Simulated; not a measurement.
# H₂Br+ (singlet): one geometry, many settings at distance Br1–H2 = 1.780 Å

Aim: run H₂Br+ (singlet) at one geometry under a spread of methods and options, and see what each costs and gives.

Computed with an electronic-structure code, Gaussian basis. Level: the settings change from run to run.

24 further runs of the same task are left out: 21 that didn't finish, 3 set aside as unsound or not needed. Runs told in other sessions of the task aren't counted.

### 1 What is computed

The geometry derives from a PBE0/def2-TZVP stationary point (not a proven minimum). One bond is set to the value named and the two fragments are kept rigid. No spin-orbit coupling is included. The filled d shell of Br may be among the frozen orbitals whatever the setting's name suggests.

3 atoms, charge 1, spin multiplicity 1.

Atoms are counted from 1 here; the program's logs count them from 0.

Bond lengths: Br1–H2 1.780 Å, Br1–H3 1.447 Å. Angles: H2–Br1–H3 92.5°.

### 2 MP2 on RHF/cc-pVDZ

Contents of in.yaml:

```yaml
crystal:
  periodic: [false, false, false]
  atoms:
    - {symbol: Br, position_ang: [0.000000, -0.027447, 0.002959]}
    - {symbol: H, position_ang: [0.000000, 1.202929, -1.283344]}
    - {symbol: H, position_ang: [0.000000, 0.972928, 1.048806]}
basis:
  gaussian: {orbitals: cc-pVDZ}
total_charge: 1
magnetization: {spin_polarized: false}
correlation: {method: mp2, electrons: valence}
output: {forces: true}
```

Started as:

```
> dft run in.yaml --threads 1 --pin off --events-out ev --progress --plain --max-ram 2393MiB
```

Output:

```text
Functional definition: HF
  name "HF"
  cite "Fock, Z. Phys. 61, 126 (1930) doi:10.1007/BF01340294"
  parent pbe
  exchange = exact_x
  correlation = 0
404 factors; integrals over basis functions are off by at most 1.3e-3 eV
mean field evaluation 1: about -70018.1365 eV, gradient 1.7e1 eV
mean field evaluation 2: about -70018.1403 eV, gradient 1.7e1 eV
mean field evaluation 4: about -70019.2287 eV, gradient 1.3e0 eV
mean field evaluation 8: about -70019.2396 eV, gradient 3.9e-4 eV
mean field -70019.23960243 eV, -2573.1595946442 hartree, gradient 2.2e-6 eV, S^2 0.000000; 0 other end points of the search recorded, 0 dependent functions left out
9 core orbitals not correlated: weight in the atoms' cores, before any rotation towards them, 1.000 or more for the frozen orbitals, at most 0.000 for the correlated occupied ones
reference -70019.23960243 eV, -2573.1595946442 hartree; 9, 9 occupied and 19, 19 virtual orbitals, 404 factors
second order -4.03583744 eV of doubles, -0.00000000 eV of singles
the calculation of the forces begins
Total energy: -70023.27543987 eV, -2573.3079089343 hartree
Atom 0 at     0.000000    -0.027447     0.002959 Å, force     0.000000     2.599581    -2.568719 eV/Å
Atom 1 at     0.000000     1.202929    -1.283344 Å, force     0.000000    -2.530915     2.669669 eV/Å
Atom 2 at     0.000000     0.972928     1.048806 Å, force    -0.000000    -0.068667    -0.100950 eV/Å
Dipole moment:    -0.000000     0.552847    -0.123950 e Å
```

It took 0.39 s on 1 thread of AMD EPYC 9B14, shared host.

### 3 NEVPT4(SD)(2,3)/def2-mTZVP

Contents of in.yaml:

```yaml
crystal:
  periodic: [false, false, false]
  atoms:
    - {symbol: Br, position_ang: [0.000000, -0.027447, 0.002959]}
    - {symbol: H, position_ang: [0.000000, 1.202929, -1.283344]}
    - {symbol: H, position_ang: [0.000000, 0.972928, 1.048806]}
basis:
  gaussian: {orbitals: def2-mTZVP, point_charges: [{charge: -1.00, position_ang: [4.793, 0.858, 0.363]}]}
total_charge: 1
correlation: {method: fic_nevpt4_sd, electrons: outside_noble_gas, active_space: {window: {electrons: 2, orbitals: 3}, states: [{multiplicity: 1, weights: [0.5, 1]}, {multiplicity: 3, weights: [1]}]}}
accuracy: high
scf: {lower_state_search: light}
```

The command is unchanged.

Output, shortened:

```text
Functional definition: HF
  name "HF"
  cite "Fock, Z. Phys. 61, 126 (1930) doi:10.1007/BF01340294"
  parent pbe
[...]
678 factors; integrals over basis functions are off by at most 4.9e-9 eV
[...]
mean field -70022.64326728 eV, -2573.2846770203 hartree, gradient 4.3e-8 eV, S^2 0.000000; 0 other end points of the search recorded, 0 dependent functions left out
reference -70022.64326728 eV, -2573.2846770203 hartree; 18, 18 occupied and 24, 24 virtual orbitals, 678 factors
state -70021.54171446 eV, -2573.2441957006 hartree
state -70018.20409160 eV, -2573.1215403231 hartree
state -70021.54171446 eV, -2573.2441957006 hartree; corrected -70027.21990980 eV, -2573.4528655308 hartree
state -70018.20409160 eV, -2573.1215403231 hartree; corrected -70022.23715981 eV, -2573.2697528461 hartree
state -70018.66944662 eV, -2573.1386418046 hartree
state -70018.66944662 eV, -2573.1386418046 hartree; corrected -70022.53354743 eV, -2573.2806448900 hartree
Total energy: -70023.35226486 eV, -2573.3107322006 hartree
```

Wall time 1.3 s (1 thread of AMD EPYC 9B14, shared host).

From the report: 9 determinants; active occupations (of the averaged states) 1.20, 0.80, 0.00.

### 4 CISDT/6-31G

Contents of in.yaml:

```yaml
crystal:
  periodic: [false, false, false]
  atoms:
    - {symbol: Br, position_ang: [0.000000, -0.027447, 0.002959]}
    - {symbol: H, position_ang: [0.000000, 1.202929, -1.283344]}
    - {symbol: H, position_ang: [0.000000, 0.972928, 1.048806]}
basis:
  gaussian: {orbitals: 6-31G}
total_charge: 1
correlation: {active_space: {ras: {orbitals: [4, 0, 15], electrons: 8, max_holes: 3, max_particles: 3}, fixed_orbitals: true}}
```

The command is unchanged.

Output:

```text
Functional definition: HF
  name "HF"
  cite "Fock, Z. Phys. 61, 126 (1930) doi:10.1007/BF01340294"
  parent pbe
  exchange = exact_x
  correlation = 0
326 factors; integrals over basis functions are off by at most 7.5e-4 eV
mean field evaluation 1: about -70008.0880 eV, gradient 1.8e1 eV
mean field evaluation 2: about -70008.0899 eV, gradient 1.8e1 eV
mean field evaluation 4: about -70009.2545 eV, gradient 1.2e0 eV
mean field evaluation 8: about -70009.2601 eV, gradient 8.8e-4 eV
mean field -70009.26009631 eV, -2572.7928545584 hartree, gradient 6.6e-6 eV, S^2 0.000000; 0 other end points of the search recorded, 0 dependent functions left out
reference -70009.26009631 eV, -2572.7928545584 hartree; 18, 18 occupied and 15, 15 virtual orbitals, 326 factors
state -70011.34766227 eV, -2572.8695711925 hartree
Total energy: -70011.34766227 eV, -2572.8695711925 hartree
```

Run time: 0.42 s. Hardware: 1 thread of AMD EPYC 9B14, shared host.

From the report: 42,177 determinants.

### 5 NEVPT2(6,6)/def2-SVP

Contents of in.yaml:

```yaml
crystal:
  periodic: [false, false, false]
  atoms:
    - {symbol: Br, position_ang: [0.000000, -0.027447, 0.002959]}
    - {symbol: H, position_ang: [0.000000, 1.202929, -1.283344]}
    - {symbol: H, position_ang: [0.000000, 0.972928, 1.048806]}
basis:
  gaussian: {orbitals: def2-SVP}
total_charge: 1
hamiltonian: {pseudopotentials: {relativity: none}}
correlation: {method: sc_nevpt2, electrons: outside_noble_gas, active_space: {window: {electrons: 6, orbitals: 6}, states: [{multiplicity: 1, weights: [0.5, 1]}]}}
```

Launched as before.

Output:

```text
Functional definition: HF
  name "HF"
  cite "Fock, Z. Phys. 61, 126 (1930) doi:10.1007/BF01340294"
  parent pbe
  exchange = exact_x
  correlation = 0
671 factors; integrals over basis functions are off by at most 2.7e-7 eV
mean field evaluation 1: about -70010.3770 eV, gradient 1.8e1 eV
mean field evaluation 2: about -70010.3827 eV, gradient 1.8e1 eV
mean field evaluation 4: about -70011.4721 eV, gradient 1.6e0 eV
mean field evaluation 8: about -70011.4872 eV, gradient 1.9e-5 eV
mean field -70011.48715990 eV, -2572.8746976358 hartree, gradient 2.3e-6 eV, S^2 0.000000; 0 other end points of the search recorded, 0 dependent functions left out
reference -70011.48715990 eV, -2572.8746976358 hartree; 18, 18 occupied and 24, 24 virtual orbitals, 671 factors
state -70012.68511195 eV, -2572.9187215619 hartree
state -70007.83515070 eV, -2572.7404887733 hartree
state -70012.68511195 eV, -2572.9187215619 hartree; corrected -70015.44961959 eV, -2573.0203153438 hartree
state -70007.83515070 eV, -2572.7404887733 hartree; corrected -70010.35639742 eV, -2572.8331428812 hartree
Total energy: -70012.05413814 eV, -2572.8955337020 hartree
```

Run time: 1.3 s. Hardware: 1 thread of AMD EPYC 9B14, shared host.

From the report: 200 determinants; active occupations (of the averaged states) 1.97, 1.93, 1.33, 0.73, 0.03, 0.01.

### 6 CCSD on RHF/def2-SVPD

Contents of in.yaml:

```yaml
crystal:
  periodic: [false, false, false]
  atoms:
    - {symbol: Br, position_ang: [0.000000, -0.027447, 0.002959]}
    - {symbol: H, position_ang: [0.000000, 1.202929, -1.283344]}
    - {symbol: H, position_ang: [0.000000, 0.972928, 1.048806]}
basis:
  gaussian: {orbitals: def2-SVPD, fitting: {mean_field: def2-universal-jkfit}, point_charges: [{charge: -0.50, position_ang: [3.838, -0.016, -0.571]}]}
total_charge: 1
magnetization: {spin_polarized: false}
correlation: {method: ccsd, electrons: outside_noble_gas}
scf: {lower_state_search: off}
```

The command is unchanged.

Output, shortened:

```text
Functional definition: HF
  name "HF"
  cite "Fock, Z. Phys. 61, 126 (1930) doi:10.1007/BF01340294"
  parent pbe
[...]
302 factors; integrals over basis functions are off by at most 5.4e-1 eV
[...]
mean field -70013.30242870 eV, -2572.9414075340 hartree, gradient 2.4e-6 eV, S^2 0.000000; 0 other end points of the search recorded, 0 dependent functions left out
14 core orbitals not correlated: weight in the atoms' cores, before any rotation towards them, 1.000 or more for the frozen orbitals, at most 0.000 for the correlated occupied ones
reference -70013.30242870 eV, -2572.9414075340 hartree; 4, 4 occupied and 39, 39 virtual orbitals, 302 factors
second order -3.92083682 eV of doubles, -0.00000000 eV of singles
cycle   1  -4.33297895 eV  change   -4.1e-1 eV  update   5.1e-2
[...]
cycle   9  -4.51188335 eV  change    2.9e-6 eV  update   4.0e-6
Total energy: -70017.81431205 eV, -2573.1072161888 hartree
Checks for a lower state left out: stability, starts, cluster_reference, orbital_swaps, neighbouring_geometries, increment
```

Run time: 0.21 s. Hardware: 1 thread of AMD EPYC 9B14, shared host.

From the report: correlation -4.5119 eV; T1 0.011; largest double amplitude 0.11.

### 7 CASSCF(4,5)/aug-cc-pVDZ

Contents of in.yaml:

```yaml
crystal:
  periodic: [false, false, false]
  atoms:
    - {symbol: Br, position_ang: [0.000000, -0.027447, 0.002959]}
    - {symbol: H, position_ang: [0.000000, 1.202929, -1.283344]}
    - {symbol: H, position_ang: [0.000000, 0.972928, 1.048806]}
basis:
  gaussian: {orbitals: aug-cc-pVDZ}
total_charge: 1
correlation: {active_space: {window: {electrons: 4, orbitals: 5}}}
scf: {lower_state_search: off}
```

The command is unchanged.

Output:

```text
Functional definition: HF
  name "HF"
  cite "Fock, Z. Phys. 61, 126 (1930) doi:10.1007/BF01340294"
  parent pbe
  exchange = exact_x
  correlation = 0
these checks for a lower state are left out or cut short: stability, starts, cluster_reference, orbital_swaps, neighbouring_geometries, increment
562 factors; integrals over basis functions are off by at most 1.2e-3 eV
mean field evaluation 1: about -70018.1811 eV, gradient 1.7e1 eV
mean field evaluation 2: about -70018.1808 eV, gradient 1.7e1 eV
mean field evaluation 4: about -70019.3049 eV, gradient 1.3e0 eV
mean field evaluation 8: about -70019.3192 eV, gradient 5.3e-4 eV
mean field -70019.31917096 eV, -2573.1625187335 hartree, gradient 8.0e-7 eV, S^2 0.000000; 0 other end points of the search recorded, 0 dependent functions left out
reference -70019.31917096 eV, -2573.1625187335 hartree; 18, 18 occupied and 36, 36 virtual orbitals, 562 factors
state -70020.58070711 eV, -2573.2088793319 hartree
Total energy: -70020.58070711 eV, -2573.2088793319 hartree
Checks for a lower state left out: stability, starts, cluster_reference, orbital_swaps, neighbouring_geometries, increment
```

It took 0.81 s on 1 thread of AMD EPYC 9B14, shared host.

From the report: 100 determinants; active occupations 1.98, 1.93, 0.06, 0.01, 0.01.

### 8 HF/STO-3G

Changes to in.yaml since step 7:

```diff
@@ -7,5 +7,6 @@
 basis:
-  gaussian: {orbitals: aug-cc-pVDZ}
+  gaussian: {orbitals: STO-3G}
 total_charge: 1
-correlation: {active_space: {window: {electrons: 4, orbitals: 5}}}
-scf: {lower_state_search: off}
+magnetization: {spin_polarized: false}
+hamiltonian: {xc: hf}
+output: {forces: true, orbitals: {seedname: orbitals}}
```

Launched as before.

Output, shortened:

```text
Functional definition: HF
  name "HF"
  cite "Fock, Z. Phys. 61, 126 (1930) doi:10.1007/BF01340294"
  parent pbe
[...]
199 factors; integrals over basis functions are off by at most 1.9e-5 eV
[...]
mean field -69265.80973663 eV, -2545.4715577691 hartree, gradient 1.3e-5 eV, S^2 0.000000; 0 other end points of the search recorded, 0 dependent functions left out
[...]
reference -69265.80973663 eV, -2545.4715577691 hartree; 18, 18 occupied and 2, 2 virtual orbitals, 199 factors
Total energy: -69265.80973663 eV, -2545.4715577691 hartree
Atom 0 at     0.000000    -0.027447     0.002959 Å, force    -0.000000     3.719423    -3.778441 eV/Å
Atom 1 at     0.000000     1.202929    -1.283344 Å, force    -0.000000    -3.639969     3.561492 eV/Å
Atom 2 at     0.000000     0.972928     1.048806 Å, force     0.000000    -0.079454     0.216949 eV/Å
Dipole moment:     0.000000     0.717276    -0.155596 e Å
```

Wall time 0.09 s (1 thread of AMD EPYC 9B14, shared host).

### 9 CCSDT on UHF/STO-3G

Changes to in.yaml since step 8:

```diff
@@ -9,4 +9,3 @@
 total_charge: 1
-magnetization: {spin_polarized: false}
-hamiltonian: {xc: hf}
-output: {forces: true, orbitals: {seedname: orbitals}}
+magnetization: {spin_polarized: true, initial_magnetization: 0}
+correlation: {method: ccsdt, electrons: outside_noble_gas}
```

Launched as before.

Output, shortened:

```text
Functional definition: HF
  name "HF"
  cite "Fock, Z. Phys. 61, 126 (1930) doi:10.1007/BF01340294"
  parent pbe
[...]
226 factors; integrals over basis functions are off by at most 4.1e-8 eV
[...]
mean field -69265.80976843 eV, -2545.4715589376 hartree, gradient 7.2e-6 eV, S^2 0.000000; 3 other end points of the search recorded, 0 dependent functions left out
14 core orbitals not correlated: weight in the atoms' cores, before any rotation towards them, 0.999 or more for the frozen orbitals, at most 0.000 for the correlated occupied ones
reference -69265.80976843 eV, -2545.4715589376 hartree; 4, 4 occupied and 2, 2 virtual orbitals, 226 factors
second order -0.85705651 eV of doubles, -0.00000000 eV of singles
cycle   1  -1.13190868 eV  change   -2.7e-1 eV  update   5.9e-2
[...]
cycle  10  -1.34580471 eV  change    2.0e-7 eV  update   2.2e-7
Total energy: -69267.15557314 eV, -2545.5210163484 hartree
```

Wall time 0.24 s (1 thread of AMD EPYC 9B14, shared host).

From the report: ⟨S²⟩ of the determinant 0.000 (pure singlet: 0.00); correlation -1.3458 eV; T1 0.015; largest double amplitude 0.14.

### 10 CCSD(T) on UHF/def2-SVP

Changes to in.yaml since step 9:

```diff
@@ -7,5 +7,7 @@
 basis:
-  gaussian: {orbitals: STO-3G}
+  gaussian: {orbitals: def2-SVP}
 total_charge: 1
 magnetization: {spin_polarized: true, initial_magnetization: 0}
-correlation: {method: ccsdt, electrons: outside_noble_gas}
+correlation: {method: ccsd_t, electrons: all}
+accuracy: high
+scf: {lower_state_search: light}
```

The command is unchanged.

Output, shortened:

```text
Functional definition: HF
  name "HF"
  cite "Fock, Z. Phys. 61, 126 (1930) doi:10.1007/BF01340294"
  parent pbe
[...]
724 factors; integrals over basis functions are off by at most 4.7e-9 eV
[...]
mean field -70011.48715997 eV, -2572.8746976383 hartree, gradient 2.3e-8 eV, S^2 0.000000; 2 other end points of the search recorded, 0 dependent functions left out
reference -70011.48715997 eV, -2572.8746976383 hartree; 18, 18 occupied and 24, 24 virtual orbitals, 724 factors
second order -7.75125241 eV of doubles, -0.00000000 eV of singles
cycle   1  -7.71558356 eV  change    3.6e-2 eV  update   5.4e-2
[...]
cycle  20  -7.96772252 eV  change   1.6e-10 eV  update  3.6e-10
perturbative correction -0.19015998 eV, -0.0069882505 hartree
Total energy: -70019.64504247 eV, -2573.1744942906 hartree
```

Run time: 3.7 s. Hardware: 1 thread of AMD EPYC 9B14, shared host.

From the report: ⟨S²⟩ of the determinant 0.000 (pure singlet: 0.00); correlation -8.1579 eV; T1 0.005; largest double amplitude 0.12.

### 11 The runs in one table

Where basis and cores are those of an earlier FCI/6-31G run (-70011.4208 eV), and the records show the same count of frozen orbitals and kind of state, the miss against it is given; a blank cell means that this couldn't be shown.

```
                                                                     level         correlated  functions  energy (eV)  from FCI (meV)    time
                                                        MP2 on RHF/cc-pVDZ            valence         37  -70023.2754                  0.39 s
NEVPT4(SD)(2,3)/def2-mTZVP (mean of several states, beside a point charge)  outside noble gas         42  -70023.3523                   1.3 s
                                                               CISDT/6-31G  outside noble gas         33  -70011.3477            73.1  0.42 s
                             NEVPT2(6,6)/def2-SVP (mean of several states)  outside noble gas         42  -70012.0541                   1.3 s
                             CCSD on RHF/def2-SVPD (beside a point charge)  outside noble gas         57  -70017.8143                  0.21 s
                                                   CASSCF(4,5)/aug-cc-pVDZ                            54  -70020.5807                  0.81 s
                                                                 HF/STO-3G                            20  -69265.8097                  0.09 s
                                                       CCSDT on UHF/STO-3G  outside noble gas         20  -69267.1556                  0.24 s
                                                   CCSD(T) on UHF/def2-SVP                all         42  -70019.6450                   3.7 s
```

### 12 Results

```
quantity                           value
    runs                               9
quickest               HF/STO-3G, 0.09 s
 slowest  CCSD(T) on UHF/def2-SVP, 3.7 s
```

In words: Total energies in different bases, with other cores or another treatment of relativity can't be set against each other. «valence» and «outside noble gas» are the program's key words; the logs give how many orbitals each freezes, and for Ga to Kr the 3d shell needn't follow the word's plain sense. CCSD(T) on UHF/def2-SVP took 41 times as long as HF/STO-3G; the jobs differ in more than the method.
